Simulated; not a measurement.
**GaSiO (quartet): inputs that go wrong at a displaced geometry (v1)**

2 inputs are run for GaSiO (quartet) as typed; the log has to tell whether the result can be used and what must change.

Program: an electronic-structure code, Gaussian basis. Level of theory: the settings change from run to run. These are calculated values, not measurements.

47 further runs of the same task are left out: 7 for a known fault of the program, 29 that didn't finish, 11 set aside as unsound or not needed.

### 1 The system

The geometry is a PBE0/def2-TZVP stationary point (not a proven minimum) with its atoms shifted at random (size 0.040 Å). No spin-orbit coupling is included. The filled d shell of Ga may be among the frozen orbitals whatever the setting's name suggests; the logs give the count.

3 atoms, charge 0, spin multiplicity 4.

Atoms are counted from 1 here; the program's logs count them from 0.

Bond lengths: O1–Ga2 1.659 Å, Ga2–Si3 2.287 Å. Angles: O1–Ga2–Si3 177.6°.

### 2 Input 1

in.yaml reads:

```yaml
crystal:
  periodic: [false, false, false]
  atoms:
    - {symbol: O, position_ang: [-0.015433, -0.009008, -1.867720]}
    - {symbol: Ga, position_ang: [-0.016266, -0.025151, -0.208773]}
    - {symbol: Si, position_ang: [0.031698, 0.034159, 2.076493]}
basis:
  gaussian: {orbitals: def2-SVP}
magnetization: {spin_polarized: false, initial_magnetization: 3}
correlation: {method: fic_mrcisd_q, electrons: outside_noble_gas, active_space: {window: {electrons: 5, orbitals: 5}, states: [{multiplicity: 4, weights: [1, 1]}], root: 5}}
scf: {lower_state_search: off}
```

Started as:

```bash
$ dft run in.yaml --threads 1 --pin off --events-out ev --progress --plain --max-ram 2393MiB
```

Log:

```text
Error: the active space averages no state 5, counted from zero
```

Wall time 0.06 s (1 thread of AMD EPYC, shared host).

**Diagnosis.** The run was refused. The root asked for lies beyond the states averaged. To mend it, average more states or name a lower root.

### 3 Input 2

in.yaml reads:

```yaml
crystal:
  periodic: [false, false, false]
  atoms:
    - {symbol: O, position_ang: [0.283734, -0.025151, -0.208773]}
    - {symbol: Ga, position_ang: [-0.016266, -0.025151, -0.208773]}
    - {symbol: Si, position_ang: [0.031698, 0.034159, 2.076493]}
basis:
  gaussian: {orbitals: STO-3G}
magnetization: {spin_polarized: false, initial_magnetization: 3}
correlation: {method: ccsd_t, electrons: all}
accuracy: high
scf: {omitted_lower_state_checks: [cluster_reference]}
```

The command is unchanged.

Log, shortened:

```text
Functional definition: HF
  name "HF"
  cite "Fock, Z. Phys. 61, 126 (1930) doi:10.1007/BF01340294"
  parent pbe
[...]
524 factors; integrals over basis functions are off by at most 6.8e-9 eV
[...]
mean field -59128.64070941 eV, -2172.9374672386 hartree, gradient 1.8e-8 eV, S^2 3.750000; 3 other end points of the search recorded, 0 dependent functions left out
reference -59128.64070941 eV, -2172.9374672386 hartree; 28, 25 occupied and 4, 7 virtual orbitals, 524 factors
second order -1.40197331 eV of doubles, -0.01873421 eV of singles
cycle   1  -1.58258666 eV  change   -1.6e-1 eV  update   5.3e-2
[...]
cycle  21  -1.72038999 eV  change   7.2e-10 eV  update   3.7e-9
perturbative correction -0.04112653 eV, -0.0015113720 hartree
Total energy: -59130.40222593 eV, -2173.0022017768 hartree
Checks for a lower state left out: cluster_reference
```

Run time: 11 s. Hardware: 1 thread of AMD EPYC, shared host.

**Diagnosis.** The run converged, which proves nothing about the input. One atom lies on top of another. The shortest distance is 0.30 Å, against 1.66 Å in the geometry of step 1. Its energy belongs to another geometry. Fix: restore its position.

### 4 How the runs ended

| input | level | ended | cause | time |
| --- | --- | --- | --- | --- |
| 1 | MRCISD+Q(5,5)/def2-SVP | refused | the root asked for lies beyond the states averaged | 0.06 s |
| 2 | CCSD(T) on ROHF/STO-3G | converged | one atom lies on top of another | 11 s |

1 refused, 1 converged. The input that converges on a wrong geometry or spin is the dangerous one: no error points at it, so geometry and ⟨S²⟩ have to be checked.
